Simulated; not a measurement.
# CuNi5: one candidate of a structure search, part 3 of 3

Aim: relax a trial structure of CuNi5 and see where it ends.

DFT PBE, scalar-relativistic, plane waves, PAW. The steps go on from the part before.

### 4 Final relaxation

The end of the coarse run is made exact in the group found at a tolerance of 0.06 Å and reduced to its primitive cell.

File input.yaml:

```yaml
crystal:
  lattice:
    - [2.5056267057, 0.0, 0.0]
    - [0.0, 2.5056267057, 0.0]
    - [0.0, 0.0, 10.5712802628]
  atoms:
    - { symbol: Cu, position: [0.0, 0.0, 0.5] }
    - { symbol: Ni, position: [0.0, 0.0, 0.8348911518], spin: -0.74 }
    - { symbol: Ni, position: [0.5, 0.5, 0.0], spin: -0.74 }
    - { symbol: Ni, position: [0.0, 0.0, 0.1651088482], spin: -0.74 }
    - { symbol: Ni, position: [0.5, 0.5, 0.3278372026], spin: -0.74 }
    - { symbol: Ni, position: [0.5, 0.5, 0.6721627974], spin: -0.74 }
basis:
  ecutwfc: 420
kpoints:
  mp_grid: { grid: [14, 14, 4] }
hamiltonian:
  xc: pbe
scf:
  occupations: { method: gaussian, width: 0.1 }
output:
  forces: true
  stress: true
  eigenvalues: true
  populations: true
  write_density: true
  write_potential: true
  elf: true
  volumetric_format: npy
magnetization:
  spin_polarized: true
relax:
  adjacent_minimum: "off"
  f_tol: 0.01
  max_steps: 80
  cell: { stress_tol: 0.05 }
```

On the command line:

```sh
$ dft run input.yaml --threads 1 --pin off --max-ram 2560MiB --backend cpu --events-out ev --progress --plain --runs-dir out
```

What it wrote:

```text
Warning: RAYON_NUM_THREADS=1 ignored (pool sized by the plan → 1); use --threads N
Engine: dft, x86_64-unknown-linux-gnu
Pseudopotentials: kind: paw
Pseudopotential: Cu, paw, valence charge 19, recommended cutoff 420 eV (normal), Cu.paw
Pseudopotential: Ni, paw, valence charge 18, recommended cutoff 420 eV (normal), Ni.paw
Functional definition: PBE
  parameter kappa = 0.804
  parameter beta = 0.06672455060314922
  exchange = pbe_x(kappa = kappa, mu = beta*pi^2/3)
  correlation = pbe_c(beta = beta)
Crystal: 6 atoms, lattice volume = 66.368 Å³
Basis set: ecut = 420 eV, 1291 PW (Γ), exchange–correlation on 36×36×144 points (8 copies of the dense FFT grid, shifted against one another)
Bands: 68, of which v1, the nominal top of the filled ones, is band 55 counted from 1 (54 counted from 0)
Symmetry: 16 space group operations
Space group: P4/mmm (ITA 123), of the structure as read, at distance tolerance 4.0e-5 Å
Magnetic group: BNS 123.339 (UNI 999), of the structure as read, at distance tolerance 4.0e-5 Å
k-points: 108 of 784
Non-local potential: Cu, projectors of the file, l = 0: 3, l = 1: 2, l = 2: 3, l = 3: 1
Non-local potential: Ni, projectors of the file, l = 0: 3, l = 1: 2, l = 2: 3, l = 3: 1
PAW form: soft (Blöchl's): semilocal exchange-correlation on the pseudo side does not see the compensation charge
PAW one-centre angular grid: Cu, 590 points (default); XC on 64 Gauss nodes
PAW one-centre angular grid: Ni, 590 points (default); XC on 64 Gauss nodes
Initial density: superposition of atomic densities (chi_scale 0.1, normalization cell)
Starting moments: Σ|m| = 3.7 μB on 5 of 6 sites
Initial wavefunctions: pseudopotential atomic-orbital guess
Functional: x = pbe(κ = 0.804, μ = 0.2195149727645171), c = pbe(β = 0.06672455060314922)
SCF iter   1: F=—  HF=-35819.638394 eV  |F-HF|=—  |Δ(HF+E_count)|=         —  Δρ=2.34e-1 (↑2.34e-1 ↓1.78e-1)  dr2=1.55e2  dr2_m=4.96e-1  M=-3.390 μB ∫|m|=3.594 μB  β_m=0.30  ethr=3.10e-3  ⟨swp⟩=4.7  Hψ=43909  notcnv=0  defer=361
Mixer restart at iter 1: flushing history
preconditioner: auto → Kerker (q_TF=auto, 2.963 Å⁻¹)  [metal: Δε(μ)=0.001 eV  Ē_g=8.532 eV  σ=0.100 eV  W_gap=0.00  n_scr=28 (ndim 8)  ℏωp=35.6 eV  f_vac=0.000  D(μ)=14.75/eV (n_scr^D=288)]
spin=Collinear: Kerker preconditioning applied to the charge; magnetization (m = ρ↑ − ρ↓) channel mixes plain (no charge-response kernel on spin).
SCF iter   2: F=—  HF=-35826.368784 eV  |F-HF|=—  |Δ(HF+E_count)|=    6.73e0  Δρ=1.11e-1 (↑1.11e-1 ↓8.84e-2)  dr2=1.30e1  dr2_m=2.21e-1  M=-3.560 μB ∫|m|=3.853 μB  β_m=0.25  ethr=3.10e-3  ⟨swp⟩=3.1  Hψ=38979  notcnv=0  defer=1059
SCF iter   3: F=—  HF=-35821.593394 eV  |F-HF|=—  |Δ(HF+E_count)|=    4.78e0  Δρ=3.56e-2 (↑3.56e-2 ↓2.80e-2)  dr2=9.62e-1  dr2_m=9.99e-2  M=-3.493 μB ∫|m|=3.811 μB  β_m=0.40  ethr=3.10e-3  ⟨swp⟩=3.0  Hψ=32064  notcnv=0  defer=1142
SCF iter   4: F=—  HF=-35822.622574 eV  |F-HF|=—  |Δ(HF+E_count)|=    1.03e0  Δρ=4.45e-2 (↑4.45e-2 ↓3.27e-2)  dr2=7.93e0  dr2_m=2.85e-2  M=-3.320 μB ∫|m|=3.707 μB  β_m=0.44  ethr=8.83e-4  ⟨swp⟩=3.1  Hψ=31714  notcnv=0  defer=1139  recentre
SCF iter   5: F=—  HF=-35823.485154 eV  |F-HF|=—  |Δ(HF+E_count)|=   8.63e-1  Δρ=2.43e-2 (↑2.43e-2 ↓1.34e-2)  dr2=4.40e-1  dr2_m=2.61e-2  M=-3.207 μB ∫|m|=3.651 μB  β_m=0.46  ethr=8.83e-4  ⟨swp⟩=2.8  Hψ=28412  notcnv=0  defer=1143
SCF iter   6: F=—  HF=-35823.558320 eV  |F-HF|=—  |Δ(HF+E_count)|=   7.32e-2  Δρ=9.90e-3 (↑9.90e-3 ↓8.24e-3)  dr2=7.32e-1  dr2_m=5.32e-3  M=-3.103 μB ∫|m|=3.575 μB  β_m=0.48  ethr=4.04e-4  ⟨swp⟩=2.0  Hψ=24296  notcnv=0  defer=1157
SCF iter   7: F=—  HF=-35823.688720 eV  |F-HF|=—  |Δ(HF+E_count)|=         —  Δρ=1.26e-2 (↑1.26e-2 ↓6.40e-3)  dr2=3.23e-1  dr2_m=2.56e-2  M=-2.935 μB ∫|m|=3.403 μB  β_m=0.48  ethr=4.04e-4  ⟨swp⟩=2.0  Hψ=21417  notcnv=0  defer=1157
SCF iter   8: F=—  HF=-35823.720245 eV  |F-HF|=—  |Δ(HF+E_count)|=   3.15e-2  Δρ=9.90e-3 (↑9.90e-3 ↓7.49e-3)  dr2=2.79e-1  dr2_m=6.81e-3  M=-2.905 μB ∫|m|=3.375 μB  β_m=0.48  ethr=2.96e-4  ⟨swp⟩=2.0  Hψ=17653  notcnv=0  defer=1178
SCF iter   9: F=—  HF=-35823.715916 eV  |F-HF|=—  |Δ(HF+E_count)|=   4.33e-3  Δρ=1.20e-2 (↑1.20e-2 ↓6.73e-3)  dr2=3.02e-1  dr2_m=7.14e-3  M=-2.873 μB ∫|m|=3.340 μB  β_m=0.38  ethr=2.56e-4  ⟨swp⟩=2.0  Hψ=16418  notcnv=0  defer=1173
SCF iter  10: F=—  HF=-35823.711085 eV  |F-HF|=—  |Δ(HF+E_count)|=   4.83e-3  Δρ=7.92e-3 (↑7.92e-3 ↓4.19e-3)  dr2=1.37e-1  dr2_m=2.34e-3  M=-2.857 μB ∫|m|=3.325 μB  β_m=0.69  ethr=2.56e-4  ⟨swp⟩=1.9  Hψ=15595  notcnv=0  defer=1181
SCF iter  11: F=—  HF=-35823.704399 eV  |F-HF|=—  |Δ(HF+E_count)|=   6.69e-3  Δρ=4.36e-3 (↑4.36e-3 ↓2.31e-3)  dr2=3.80e-2  dr2_m=6.70e-4  M=-2.863 μB ∫|m|=3.332 μB  β_m=0.61  ethr=1.26e-4  ⟨swp⟩=1.0  Hψ=15119  notcnv=0  defer=1183
SCF iter  12: F=—  HF=-35823.700422 eV  |F-HF|=—  |Δ(HF+E_count)|=   3.98e-3  Δρ=1.43e-3 (↑1.43e-3 ↓5.46e-4)  dr2=1.59e-3  dr2_m=1.88e-4  M=-2.871 μB ∫|m|=3.342 μB  β_m=0.63  ethr=3.49e-5  ⟨swp⟩=1.0  Hψ=15688  notcnv=0  defer=1181
SCF iter  13: F=—  HF=-35823.701279 eV  |F-HF|=—  |Δ(HF+E_count)|=   8.57e-4  Δρ=1.04e-3 (↑1.04e-3 ↓5.52e-4)  dr2=9.61e-4  dr2_m=7.67e-5  M=-2.882 μB ∫|m|=3.354 μB  β_m=0.66  ethr=1.46e-6  ⟨swp⟩=2.0  Hψ=20951  notcnv=0  defer=1183
SCF iter  14: F=—  HF=-35823.701229 eV  |F-HF|=—  |Δ(HF+E_count)|=   5.03e-5  Δρ=3.18e-4 (↑3.18e-4 ↓2.05e-4)  dr2=1.10e-4  dr2_m=3.10e-6  M=-2.883 μB ∫|m|=3.356 μB  β_m=0.59  ethr=8.81e-7  ⟨swp⟩=2.0  Hψ=20175  notcnv=0  defer=1179
SCF iter  15: F=—  HF=-35823.701218 eV  |F-HF|=—  |Δ(HF+E_count)|=   1.07e-5  Δρ=9.50e-5 (↑9.50e-5 ↓4.78e-5)  dr2=9.06e-6  dr2_m=6.59e-7  M=-2.883 μB ∫|m|=3.357 μB  β_m=0.79  ethr=1.01e-7  ⟨swp⟩=2.0  Hψ=19915  notcnv=0  defer=1177
SCF iter  16: F=—  HF=-35823.701220 eV  |F-HF|=—  |Δ(HF+E_count)|=   2.39e-6  Δρ=5.58e-5 (↑5.58e-5 ↓4.65e-5)  dr2=5.70e-6  dr2_m=5.55e-8  M=-2.883 μB ∫|m|=3.356 μB  β_m=0.75  ethr=8.31e-9  ⟨swp⟩=2.0  Hψ=20467  notcnv=0  defer=1177
SCF iter  17: F=—  HF=-35823.701220 eV  |F-HF|=—  |Δ(HF+E_count)|=   2.32e-7  Δρ=5.72e-5 (↑5.72e-5 ↓3.57e-5)  dr2=6.90e-6  dr2_m=1.22e-7  M=-2.883 μB ∫|m|=3.357 μB  β_m=0.57  ethr=5.23e-9  ⟨swp⟩=2.0  Hψ=24452  notcnv=0  defer=1177
SCF iter  18: F=—  HF=-35823.701220 eV  |F-HF|=—  |Δ(HF+E_count)|=   3.12e-7  Δρ=2.89e-5 (↑2.89e-5 ↓1.90e-5)  dr2=1.15e-6  dr2_m=3.77e-8  M=-2.883 μB ∫|m|=3.357 μB  β_m=0.62  ethr=5.23e-9  ⟨swp⟩=1.0  Hψ=14688  notcnv=0  defer=1177
SCF iter  19: F=—  HF=-35823.701220 eV  |F-HF|=—  |Δ(HF+E_count)|=   5.62e-8  Δρ=8.14e-6 (↑8.14e-6 ↓3.97e-6)  dr2=3.56e-8  dr2_m=1.68e-8  M=-2.883 μB ∫|m|=3.357 μB  β_m=0.81  ethr=1.06e-9  ⟨swp⟩=1.9  Hψ=16569  notcnv=0  defer=1177
SCF iter  20: F=—  HF=-35823.701220 eV  |F-HF|=—  |Δ(HF+E_count)|=   1.89e-8  Δρ=1.44e-5 (↑1.44e-5 ↓5.53e-6)  dr2=3.50e-7  dr2_m=1.58e-8  M=-2.883 μB ∫|m|=3.357 μB  β_m=0.81  ethr=3.26e-11  ⟨swp⟩=2.0  Hψ=24837  notcnv=0  defer=1177
SCF iter  21: F=—  HF=-35823.701220 eV  |F-HF|=—  |Δ(HF+E_count)|=   1.56e-8  Δρ=5.79e-6 (↑5.79e-6 ↓2.49e-6)  dr2=6.65e-8  dr2_m=1.95e-9  M=-2.883 μB ∫|m|=3.357 μB  β_m=0.60  ethr=3.26e-11  ⟨swp⟩=2.0  Hψ=20730  notcnv=0  defer=1177
SCF iter  22: F=—  HF=-35823.701220 eV  |F-HF|=—  |Δ(HF+E_count)|=   1.16e-9  Δρ=9.27e-6 (↑9.27e-6 ↓2.20e-6)  dr2=1.73e-7  dr2_m=7.76e-9  M=-2.883 μB ∫|m|=3.357 μB  β_m=0.45  ethr=3.26e-11  ⟨swp⟩=1.0  Hψ=14697  notcnv=0  defer=1177
SCF iter  23: F=-35823.701220 eV  HF=-35823.701220 eV  |F-HF|=1.81e-8  |Δ(HF+E_count)|=   2.47e-9  Δρ=3.33e-6 (↑3.33e-6 ↓8.59e-7)  dr2=1.88e-8  dr2_m=9.63e-10  M=-2.883 μB ∫|m|=3.357 μB  ethr=3.26e-11  ⟨swp⟩=11.1  Hψ=88989  notcnv=0
SCF 1 converged in 23 iterations: F = -35823.701220 eV  dr2 = 1.88e-8
relax step   1: F+E_penalty+E_count = -35823.70121983 eV  Δ(F+E_penalty+E_count) = +0.000e0 eV  max|allowed force component| = 1.727e-2 eV/Å  Δτ_max = 0.0000 Å  P = -0.192 GPa  Ω = 66.368 Å³  (23 SCF iters, dr2 threshold 1.00e-7 eV, accepted)
[... 19 lines left out ...]
relax step   2: F+E_penalty+E_count = -35823.70159377 eV  Δ(F+E_penalty+E_count) = -3.739e-4 eV  max|allowed force component| = 1.073e-2 eV/Å  Δτ_max = 0.0006 Å  P = -0.099 GPa  Ω = 66.331 Å³  energy of the carried Pulay correction = +1.598e-5 eV  (10 SCF iters, dr2 threshold 4.49e-7 eV, accepted)
[... 18 lines left out ...]
relax step   3: F+E_penalty+E_count = -35823.70192909 eV  Δ(F+E_penalty+E_count) = -3.353e-4 eV  max|allowed force component| = 1.837e-2 eV/Å  Δτ_max = 0.0028 Å  P = -0.160 GPa  Ω = 66.341 Å³  energy of the carried Pulay correction = +1.189e-5 eV  (14 SCF iters, dr2 threshold 1.85e-7 eV, accepted)
[... 22 lines left out ...]
relax step   4: F+E_penalty+E_count = -35823.70194763 eV  Δ(F+E_penalty+E_count) = -1.854e-5 eV  max|allowed force component| = 7.616e-3 eV/Å  Δτ_max = 0.0034 Å  P = +0.316 GPa  Ω = 66.180 Å³  energy of the carried Pulay correction = +8.189e-5 eV  (18 SCF iters, dr2 threshold 9.02e-8 eV, rejected (line search))
[... 27 lines left out ...]
relax step   5: F+E_penalty+E_count = -35823.70201887 eV  Δ(F+E_penalty+E_count) = -8.978e-5 eV  max|allowed force component| = 3.859e-3 eV/Å  Δτ_max = 0.0018 Å  P = -0.005 GPa  Ω = 66.290 Å³  energy of the carried Pulay correction = +3.401e-5 eV  (23 SCF iters, accepted)
[... 18 lines left out ...]
relax step   6: F+E_penalty+E_count = -35823.70197983 eV  Δ(F+E_penalty+E_count) = +3.904e-5 eV  max|allowed force component| = 3.864e-3 eV/Å  Δτ_max = 0.0000 Å  P = -0.004 GPa  Ω = 66.290 Å³  stress off target by 1.17e-2 GPa  SCF on the basis re-selected at this cell (its energy is not comparable with the rows above)  (14 SCF iters)
basis re-selected at this cell: Δ(F+E_penalty+E_count) = +3.904e-5 eV, ΔP = +0.001 GPa vs the last step (what re-selecting the basis moved, of the pressure what is left beyond the Pulay correction that the steps carried, after the strain that the cell walked since its last selection, with what the two solves' SCF thresholds leave and, on support functions, any second-order correction that the steps lacked; it is no measure of the basis error at this ecutwfc). This SCF's stress stands 1.17e-2 GPa from its target on what of the cell is left free (relax.cell.stress_tol is 5.00e-2 GPa) and its largest allowed force component is 3.86e-3 eV/Å (relax.f_tol is 1.00e-2 eV/Å): within both
SCF converged after 14 iterations
Magnetization: -2.8617 μB (53.0692 up, 55.9308 down)
Absolute magnetization: 3.3414 μB (∫|ρ↑−ρ↓|, with the PAW one-centre terms)
Spin contamination: 0.0459 ħ² per cell (⟨S²⟩ above its minimum at these occupations)
Per-site moments (μB) at R_I (Å): [(-0.008405095607391099, 1.0307005060916739), (-0.6580270831933449, 1.0200144402939006), (-0.6996805662064901, 1.0265277772026213), (-0.6580270831933448, 1.0200144402939009), (-0.5153345399454329, 1.0200144402939009), (-0.5153345399454327, 1.0200144402939006)]
Free energy (F): -35823.701980 eV
Harris-Foulkes:  -35823.701980 eV  (|F-HF|=7.28e-12)
Internal energy: -35823.653665 eV  (E = F + TS)
E sigma→0 (E₀):  -35823.677822 eV
Entropy (-TS):   -0.048315 eV (-8.052 meV/atom)
Fermi energy:    17.820569 eV
--- Per-component energies (eV) ---
  E_band       = -1782.588382
  E_kinetic    = 1710.885565
  E_local      = -21253.922127  (includes V_loc(G=0)·N_el)
  E_nonlocal   = 3568.302666
  E_hartree    = 8966.214329
  E_xc         = -513.451532
  E_vxc        = -662.176989  (∫ρ·V_xc dr)
  E_paw        = -9811.627067  (= ΣΔE_a)
  E_vpaw       = -3078.108871  (= ΣTr[D̂ρ^β])
  E_aug_tail   = 0.002644  (compensation charges beyond the density's cutoff)
  E_ewald      = -18490.058145
  E_smearing   = -0.048315  (= −TS)
  E_closure    = 0.000000  (closes the sum)
  Σ components = -35823.701980   (vs F -35823.701980, Δ=0.00e0)
--- Forces (eV/Å), atoms counted from 1 ---
  atom   1  Cu     0.00000000     0.00000000     0.00000000
  atom   2  Ni     0.00000000     0.00000000     0.00111589
  atom   3  Ni     0.00000000    -0.00000000     0.00000000
  atom   4  Ni     0.00000000     0.00000000    -0.00111589
  atom   5  Ni     0.00000000     0.00000000    -0.00386426
  atom   6  Ni     0.00000000     0.00000000     0.00386426
  max |Σ_I F_I| component: 5.05e-29 eV/Å
--- Stress (GPa, compression-positive) ---
        0.000559       0.000000       0.000000
        0.000000       0.000559       0.000000
        0.000000       0.000000      -0.011655
  P = ⅓ Tr σ = -0.0035 GPa (-0.035 kbar)
--- Band table (eV; the first three rows and the last of 216) ---
  k-point 0 ↑: bands = ["-94.6109", "-85.0088", "-84.9970", "-84.9751", "-84.8359", "-84.8359", "-51.9758", "-51.9428", "-51.9428", "-45.4778", "-45.4169", "-45.3673", "-45.3673", "-45.3437", "-45.3437", "-45.3363", "-45.3062", "-45.3062", "-45.2208", "-45.2164", "-45.1836", "-45.1836", "-45.1834", "-45.1834", "8.6962", "10.0229", "10.1327", "12.8640", "13.0526", "13.4443", "13.8923", "14.4023", "14.7023", "15.3803", "15.5251", "15.5251", "15.7363", "15.9020", "16.0997", "16.1344", "16.2765", "16.2765", "16.5697", "16.5697", "16.8048", "16.8281", "16.8852", "17.1821", "17.1995", "17.2575", "17.2575", "17.3522", "17.5962", "17.6361", "17.6361", "17.7863", "17.8824", "18.1315", "18.1315", "20.0510", "26.7994", "32.3437", "32.3437", "32.9271", "33.3101", "34.3637", "34.3637", "34.5148"]
[... 3 lines left out ...]
--- Relaxed structure (5 steps of the walk, 4 accepted, 1 SCFs on fresh bases) ---
  F+E_penalty+E_count = -35823.70197983 eV   max|allowed force component| = 3.864e-3 eV/Å   (the final SCF, on the basis selected at the relaxed cell)
  cell:  # Å, volume = 66.2900 Å³
    - [2.498667893555573, -3.7246611417689726e-35, 0.0]
    - [-3.7246611417689726e-35, 2.498667893555573, 0.0]
    - [0.0, 0.0, 10.617712885879614]
  atoms:
    - { symbol: Cu, position: [1.641370956304503e-35, -1.2510449362077004e-38, 0.5000000000000001] }
    - { symbol: Ni, position: [-1.3085930032732547e-35, 8.788590676859095e-37, 0.8349465589743659] }
    - { symbol: Ni, position: [0.5000000000000001, 0.5000000000000001, -1.7093517302421378e-21] }
    - { symbol: Ni, position: [-1.1884926893973156e-35, -3.221440710734829e-37, 0.16505344102563416] }
    - { symbol: Ni, position: [0.5000000000000001, 0.5000000000000001, 0.32798824721713665] }
    - { symbol: Ni, position: [0.5000000000000001, 0.5000000000000001, 0.6720117527828634] }
--- Löwdin populations: 6 sites ---
  site symbol       q [e]    m [muB]
     0     Cu     18.7708    -0.0118
     1     Ni     17.7718    -0.6478
     2     Ni     17.7727    -0.6887
     3     Ni     17.7718    -0.6478
     4     Ni     17.8163    -0.5081
     5     Ni     17.8163    -0.5081
  spilling = 0.011746 (of n_electrons = 109.000000)
```

Run time: 6.6 min. Hardware: 1 thread of Intel Xeon Platinum 8488C (Sapphire Rapids), shared host; peak memory 0.97 GiB.

Relaxation path:

```
step  energy from step 1 (eV/cell)  largest force component (eV/Å)  pressure (GPa)  volume (Å³)
   1                        0.0000                          0.0173           -0.19        66.37
   2                       -0.0004                          0.0107           -0.10        66.33
   3                       -0.0007                          0.0184           -0.16        66.34
   4                       -0.0007                          0.0076            0.32        66.18
   5                       -0.0008                          0.0039            0.00        66.29
   6                       -0.0008                          0.0039            0.00        66.29
```

Step 1 is the start. Step 6 repeats the geometry before it on a plane-wave basis chosen anew for that cell, so its energy need not be comparable with the rows above. Step 4 was tried and not accepted.

|  | before | after | change |
| --- | --- | --- | --- |
| a (Å) | 2.506 | 2.499 | -0.3 % |
| b (Å) | 2.506 | 2.499 | -0.3 % |
| c (Å) | 10.571 | 10.618 | +0.4 % |
| volume (Å³/atom) | 11.06 | 11.05 | -0.1 % |
| shortest distance (Å) | 2.469 | 2.473 | +0.1 % |
| space group (0.01 Å) | P4/mmm | P4/mmm | same |

The run keeps the 16 symmetry operations of the start, so it could not have lowered the symmetry.

Per atom:

| atom | moment in the atom's sphere (μB) | Löwdin electrons |
| --- | --- | --- |
| Cu1 | -0.01 | 18.77 |
| Ni2 | -0.66 | 17.77 |
| Ni3 | -0.70 | 17.77 |
| Ni4 | -0.66 | 17.77 |
| Ni5 | -0.52 | 17.82 |
| Ni6 | -0.52 | 17.82 |

The Löwdin counts miss 1.28 of the 109 electrons, which the atomic orbitals do not span, so they are no charges.

Density in a lattice plane of the grid's cell (edges 2.50 and 10.62 Å, at 0.000 of the third edge), which holds Cu and Ni.

Values in e/Å³, 12 rows by 6 columns:
```
 0.85  0.52  0.30  0.26  0.30  0.52
60.44 14.65  0.98  0.33  0.98 14.65
 0.70  0.46  0.30  0.26  0.30  0.46
 0.18  0.20  0.26  0.33  0.26  0.20
 0.76  0.47  0.27  0.24  0.27  0.47
70.00 15.76  0.99  0.30  0.99 15.76
 0.76  0.47  0.27  0.24  0.27  0.47
 0.18  0.20  0.26  0.33  0.26  0.20
 0.70  0.46  0.30  0.26  0.30  0.46
60.44 14.65  0.98  0.33  0.98 14.65
 0.85  0.52  0.30  0.26  0.30  0.52
 0.19  0.20  0.27  0.33  0.27  0.20
```
Columns run along the first of these edges and rows up along the second, over one cell in 6 and 12 even steps from the bottom left corner. Atoms in the plane (fractional): Cu at (0.00, 0.50), Ni at (1.00, 0.83), Ni at (1.00, 0.17).

ELF in the same plane.

Ten even steps from '0' (0.17) to '9' (0.93):
```
001110
100100
630003
410101
001210
111111
111111
001110
200100
940004
200100
001110
111111
111111
001210
410101
630003
100100
001110
111111
```
Columns run along the first of these edges and rows up along the second, over one cell in 6 and 20 even steps from the bottom left corner. Atoms in the plane (fractional): Cu at (0.00, 0.50), Ni at (1.00, 0.83), Ni at (1.00, 0.17).

Both are smooth fields of the valence electrons: close to the nuclei they are not physical.

Spin density (up less down) in a lattice plane of the grid's cell (edges 2.50 and 10.62 Å, at 0.000 of the third edge), which holds Cu and Ni.

Values in e/Å³, 12 rows by 6 columns:
```
-0.01 -0.01  0.01  0.01  0.01 -0.01
-2.82 -0.63 -0.03  0.01 -0.03 -0.63
 0.00  0.00  0.01  0.01  0.01  0.00
 0.00  0.01  0.01  0.01  0.01  0.01
 0.00  0.00  0.01  0.01  0.01  0.00
-0.12 -0.01  0.01  0.00  0.01 -0.01
 0.00  0.00  0.01  0.01  0.01  0.00
 0.00  0.01  0.01  0.01  0.01  0.01
 0.00  0.00  0.01  0.01  0.01  0.00
-2.82 -0.63 -0.03  0.01 -0.03 -0.63
-0.01 -0.01  0.01  0.01  0.01 -0.01
 0.01  0.01  0.01  0.01  0.01  0.01
```
Columns run along the first of these edges and rows up along the second, over one cell in 6 and 12 even steps from the bottom left corner. Atoms in the plane (fractional): Cu at (0.00, 0.50), Ni at (1.00, 0.83), Ni at (1.00, 0.17).

### 5 Summary of results

What follows sums up all 3 parts. Changes of volume or cell count from the first structure of part 1.

```
                              quantity                                                                       value
symmetry at the end (tolerance 0.05 Å)                                                space group P4/mmm (No. 123)
                     conventional cell  a = 2.499 Å, b = 2.499 Å, c = 10.618 Å, α = 90.00°, β = 90.00°, γ = 90.00°
                                volume                                                               11.05 Å³/atom
              energy over the elements                                                               +0.02 eV/atom
                       gap on the mesh                                                                none (metal)
                          total moment                                                               -2.86 μB/cell
```

**Reading.** The space group P4/mmm (No. 123) is kept, and the volume per atom grows by 5.2 % from the first guess. The formation energy of this structure is too near zero to say whether it is bound against the elements. No finished test with a distortion of lower symmetry is shown, so the end may be a saddle point. Other magnetic orders were not searched.
